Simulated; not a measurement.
# BiRh: response to strain

Aim: deform BiRh (zz strain of +2 %) and compute stress, forces and field gradients with LAPW, PAW and all-electron datasets made for the crystal.

Program: an electronic-structure code. Level of theory: DFT LDA, scalar-relativistic. These are calculated values, not measurements.

## 1. The starting structure

The structure is hexagonal, space group P6_3/mmc (No. 194). The conventional cell has a = 4.094 Å, b = 4.094 Å, c = 5.663 Å, α = 90.00°, β = 90.00°, γ = 120.00°. Bi (site symmetry -6m2) is surrounded by 6 Rh at 2.76 Å. Around Rh (site symmetry -3m) lie 6 Bi at 2.76 Å and 2 Rh at 2.83 Å.

As a file:

```xyz
4
Lattice="4.0940 0.0000 0.0000 -2.0470 3.5455 0.0000 0.0000 0.0000 5.6630" Properties=species:S:1:pos:R:3 pbc="T T T"
Bi    0.0000    2.3637    1.4157
Bi    2.0470    1.1818    4.2472
Rh    0.0000    0.0000    0.0000
Rh    0.0000    0.0000    2.8315
```

Atoms are numbered in the order of the input: Bi1, Bi2, Rh3, Rh4.

## 2. The deformed structure

Space group P6_3/mmc before, P6_3/mmc after.

## 3. Full-potential LAPW

input.yaml reads:

```yaml
crystal:
  lattice:
    - [4.0940008647, 0.0, 0.0]
    - [-2.0470004323, 3.5455087519, 0.0]
    - [0.0, 0.0, 5.77626]
  atoms:
    - { symbol: Bi, position: [0.3333333333, 0.6666666667, 0.25] }
    - { symbol: Bi, position: [0.6666666667, 0.3333333333, 0.75] }
    - { symbol: Rh, position: [0.0, 0.0, 0.0] }
    - { symbol: Rh, position: [0.0, 0.0, 0.5] }
kpoints:
  mp_grid: { grid: [12, 12, 7] }
  band_path:
    path:
      - [0.0, 0.0, 0.0]
      - [0.5, 0.0, 0.0]
      - [0.3333333333, 0.3333333333, 0.0]
      - [0.0, 0.0, 0.0]
      - [0.0, 0.0, 0.5]
      - [0.5, 0.0, 0.5]
      - [0.3333333333, 0.3333333333, 0.5]
      - [0.0, 0.0, 0.5]
      - [0.5, 0.0, 0.5]
    npoints: 5
scf:
  occupations: { method: fermi_dirac, width: 0.03 }
hamiltonian:
  xc: lda
  pseudopotentials: { kind: all_electron, lapw: { basis_error: 0.001 } }
output:
  forces: true
  stress: true
  eigenvalues: true
```

Command:

```sh
> dft run input.yaml --threads 1 --pin off --max-ram 4096MiB --backend cpu --events-out ev --progress --plain --runs-dir out
```

The log of the run, shortened:

```text
LAPW: plane waves up to 8.364 Å⁻¹, error target 1.0e-3 eV per atom; small_component_spin mean_spin; Rh in spheres of 1.367 Å, 27 of its electrons in bands, Dirac shells []; Bi in spheres of 1.403 Å, 37 of its electrons in bands, Dirac shells []
[...]
Pseudopotentials: kind: all_electron
Pseudopotential: Bi, LAPW, valence charge 37, Koelling and Harmon's equation, gaussian nucleus
Pseudopotential: Rh, LAPW, valence charge 27, Koelling and Harmon's equation, gaussian nucleus
Functional definition: SPW92
[...]
Crystal: 4 atoms, lattice volume = 83.844 Å³
Basis set: ecut = 266.5445201355759 eV, 819 PW (Γ), exchange–correlation at level 2
Bands: 77, of which v1, the nominal top of the filled ones, is band 64 counted from 1 (63 counted from 0)
Symmetry: 24 space group operations
Space group: P63/mmc (ITA 194), of the structure as read, at distance tolerance 4.4e-5 Å
k-points: 76 of 1008
[...]
SCF iter   1: F=—  HF=-1430918.419151 eV  |F-HF|=—  |Δ(HF+E_count)|=         —  Δρ=1.97e-2  dr2=4.86e-1  ethr=3.79e-4  ⟨swp⟩=2.7  Hψ=35246  notcnv=0
[...]
the basis was enlarged: its passes take 474.7 KiB over the memory plan, 1 of 1 planned eigensolver slots
[...]
SCF iter   7: F=-1430918.021265 eV  HF=-1430918.021265 eV  |F-HF|=1.16e-9  |Δ(HF+E_count)|=   1.12e-7  Δρ=1.12e-5  dr2=7.72e-8  ethr=1.17e-9  ⟨swp⟩=2.0  Hψ=16681  notcnv=0
[...]
NSCF: frozen V_eff on 41 k-points
SCF converged after 7 iterations
Free energy (F): -1430918.021265 eV
[...]
E sigma→0 (E₀):  -1430918.016075 eV
Entropy (-TS):   -0.010380 eV (-2.595 meV/atom)
Fermi energy:    19.406963 eV
[...]
--- Forces (eV/Å), atoms counted from 1 ---
  atom   1  Bi     0.00000000    -0.00000000     0.00000000
  atom   2  Bi    -0.00000000     0.00000000    -0.00000000
  atom   3  Rh    -0.00000000    -0.00000000     0.00000000
  atom   4  Rh     0.00000000     0.00000000    -0.00000000
[...]
--- Stress (GPa, compression-positive) ---
       -4.019943      -0.000000       0.000000
       -0.000000      -4.019943      -0.000000
        0.000000      -0.000000      -7.474846
  P = ⅓ Tr σ = -5.1716 GPa (-51.716 kbar)
--- Band table (eV; the first three rows and the last of 76) ---
[...]
```

Wall time 62 s (1 thread of Intel Xeon 6975P-C (Granite Rapids), shared host); peak memory 1.1 GiB.

This run gives: pressure -5.17 GPa; no gap.

## 4. PAW with frozen cores

input.yaml reads:

```yaml
crystal:
  lattice:
    - [4.0940008647, 0.0, 0.0]
    - [-2.0470004323, 3.5455087519, 0.0]
    - [0.0, 0.0, 5.77626]
  atoms:
    - { symbol: Bi, position: [0.3333333333, 0.6666666667, 0.25] }
    - { symbol: Bi, position: [0.6666666667, 0.3333333333, 0.75] }
    - { symbol: Rh, position: [0.0, 0.0, 0.0] }
    - { symbol: Rh, position: [0.0, 0.0, 0.5] }
kpoints:
  mp_grid: { grid: [12, 12, 7] }
scf:
  occupations: { method: fermi_dirac, width: 0.03 }
hamiltonian:
  xc: lda
  pseudopotentials: { kind: paw }
output:
  forces: true
  stress: true
  eigenvalues: true
  efg: { contact_densities: true }
```

Command:

```sh
> dft run input.yaml --threads 1 --pin off --max-ram 4096MiB --backend cpu --events-out ev --progress --plain --runs-dir out
```

The log of the run, shortened:

```text
Rh, Bi: output.efg is read without spin–orbit coupling, which moves field gradients at and beside such atoms by some per cent and up to a factor of two; PAW files take it under magnetization.noncollinear and magnetization.spin_orbit
[...]
Pseudopotentials: kind: paw
Pseudopotential: Bi, paw, valence charge 15, recommended cutoff 420 eV (normal)
Pseudopotential: Rh, paw, valence charge 17, recommended cutoff 420 eV (normal)
[... 1 set-up line as earlier in the session ...]
[...]
Crystal: 4 atoms, lattice volume = 83.844 Å³
Basis set: ecut = 420 eV, 1651 PW (Γ)
Bands: 39, of which v1, the nominal top of the filled ones, is band 32 counted from 1 (31 counted from 0)
[... 2 set-up lines as earlier in the session ...]
k-points: 76 of 1008
[...]
--- Stress (GPa, compression-positive) ---
       -4.046151      -0.000000       0.000000
       -0.000000      -4.046151       0.000000
        0.000000       0.000000      -7.495862
  P = ⅓ Tr σ = -5.1961 GPa (-51.961 kbar)
--- PAW observables at the nuclei: V_zz in 10²¹ V/m², potentials from the cell's mean, atoms counted from 1 ---
  atom   1  Bi V_zz =   +16.131121   η = 0.0000   by run symmetry: allowed
            electrostatic potential = -17837.005563 V   contact ρ = 17837202.923146 e/Å³
  atom   2  Bi V_zz =   +16.131121   η = 0.0000   by run symmetry: allowed
            electrostatic potential = -17837.005563 V   contact ρ = 17837202.923146 e/Å³
  atom   3  Rh V_zz =    -1.176787   η = 0.0000   by run symmetry: allowed
            electrostatic potential = -7025.641947 V   contact ρ = 786589.051888 e/Å³
  atom   4  Rh V_zz =    -1.176787   η = 0.0000   by run symmetry: allowed
            electrostatic potential = -7025.641947 V   contact ρ = 786589.051888 e/Å³
--- Band table (eV; the first three rows and the last of 76) ---
[...]
```

Run time: 6.2 s. Hardware: 1 thread of Intel Xeon 6975P-C (Granite Rapids), shared host; peak memory 0.59 GiB.

In short: pressure -5.20 GPa; no gap; Vzz Bi1 16.13 (η = 0.00), Rh3 -1.18 (η = 0.00) (10²¹ V/m²).

## 5. All-electron PAW on datasets made for the crystal

input.yaml, as its differences from that of step 4:

```diff
@@ -16,3 +16,3 @@
   xc: lda
-  pseudopotentials: { kind: paw }
+  pseudopotentials: { kind: all_electron, datasets: crystal }
 output:
```

Command:

```sh
> dft run input.yaml --threads 1 --pin off --max-ram 4096MiB --backend cpu --events-out ev --progress --plain --runs-dir out
```

The log of the run, shortened:

```text
[...]
Rh, Bi: output.efg is read without spin–orbit coupling, which moves field gradients at and beside such atoms by some per cent and up to a factor of two; PAW files take it under magnetization.noncollinear and magnetization.spin_orbit
[...]
[... 1 set-up line as earlier in the session ...]
Pseudopotential: Bi, paw, valence charge 23, recommended cutoff 280 eV (normal), Koelling and Harmon's equation, gaussian nucleus
Pseudopotential: Rh, paw, valence charge 17, recommended cutoff 280 eV (normal), Koelling and Harmon's equation, gaussian nucleus
[... 1 set-up line as earlier in the session ...]
[...]
Crystal: 4 atoms, lattice volume = 83.844 Å³
Basis set: ecut = 280 eV, 915 PW (Γ)
Bands: 39, of which v1, the nominal top of the filled ones, is band 32 counted from 1 (31 counted from 0)
[... 2 set-up lines as earlier in the session ...]
[...]
       -4.021022      -0.000000       0.000000
       -0.000000      -4.021022      -0.000000
        0.000000      -0.000000      -7.476511
  P = ⅓ Tr σ = -5.1729 GPa (-51.729 kbar)
  It holds what live shells' own plane waves past their cutoff add
--- PAW observables at the nuclei: V_zz in 10²¹ V/m², potentials from the cell's mean, atoms counted from 1 ---
  atom   1  Bi V_zz =   +16.037217   η = 0.0000   by run symmetry: allowed
            electrostatic potential = -17829.963202 V   contact ρ = 17824028.753962 e/Å³
  atom   2  Bi V_zz =   +16.037217   η = 0.0000   by run symmetry: allowed
            electrostatic potential = -17829.963202 V   contact ρ = 17824028.753962 e/Å³
  atom   3  Rh V_zz =    -1.268613   η = 0.0000   by run symmetry: allowed
            electrostatic potential = -7021.490108 V   contact ρ = 786601.154666 e/Å³
  atom   4  Rh V_zz =    -1.268613   η = 0.0000   by run symmetry: allowed
            electrostatic potential = -7021.490108 V   contact ρ = 786601.154666 e/Å³
--- Band table (eV; the first three rows and the last of 76) ---
[...]
```

It took 42 s on 1 thread of Intel Xeon 6975P-C (Granite Rapids), shared host; peak memory 1.6 GiB.

Read from it: pressure -5.17 GPa; no gap; Vzz Bi1 16.04 (η = 0.00), Rh3 -1.27 (η = 0.00) (10²¹ V/m²).

## 6. Side by side

Stress (GPa, compression positive):

```
          method     xx     yy     zz    yz    xz    xy
            LAPW  -4.02  -4.02  -7.47  0.00  0.00  0.00
             PAW  -4.05  -4.05  -7.50  0.00  0.00  0.00
crystal datasets  -4.02  -4.02  -7.48  0.00  0.00  0.00
```

| method | pressure (GPa) | Vzz Bi1 (10²¹ V/m²) | Vzz Rh3 (10²¹ V/m²) | SCF cycles, by the record's count |
| --- | --- | --- | --- | --- |
| LAPW | -5.17 | – | – | 7 |
| PAW | -5.20 | 16.13 | -1.18 | 6 |
| crystal datasets | -5.17 | 16.04 | -1.27 | 12 |

## 7. Summary of results

```
                                 quantity                                              value
                                 pressure  LAPW -5.17, PAW -5.20, crystal datasets -5.17 GPa
largest shear or deviatoric stress (LAPW)                                           2.30 GPa
```

**Reading.** The largest part of the stress beyond the pressure is 2.30 GPa in size, in the zz component; the atoms are carried along and not relaxed. No run of the undeformed cell stands beside it, so pressure and stress hold what the given cell had before the change, as far as its symmetry allows. PAW: stress within 0.03 GPa of LAPW. Crystal datasets: stress within 0.01 GPa of LAPW. Spin-orbit coupling is left out, though the cell holds Bi; in elements this heavy it can shift bands and gaps by tenths of an eV.
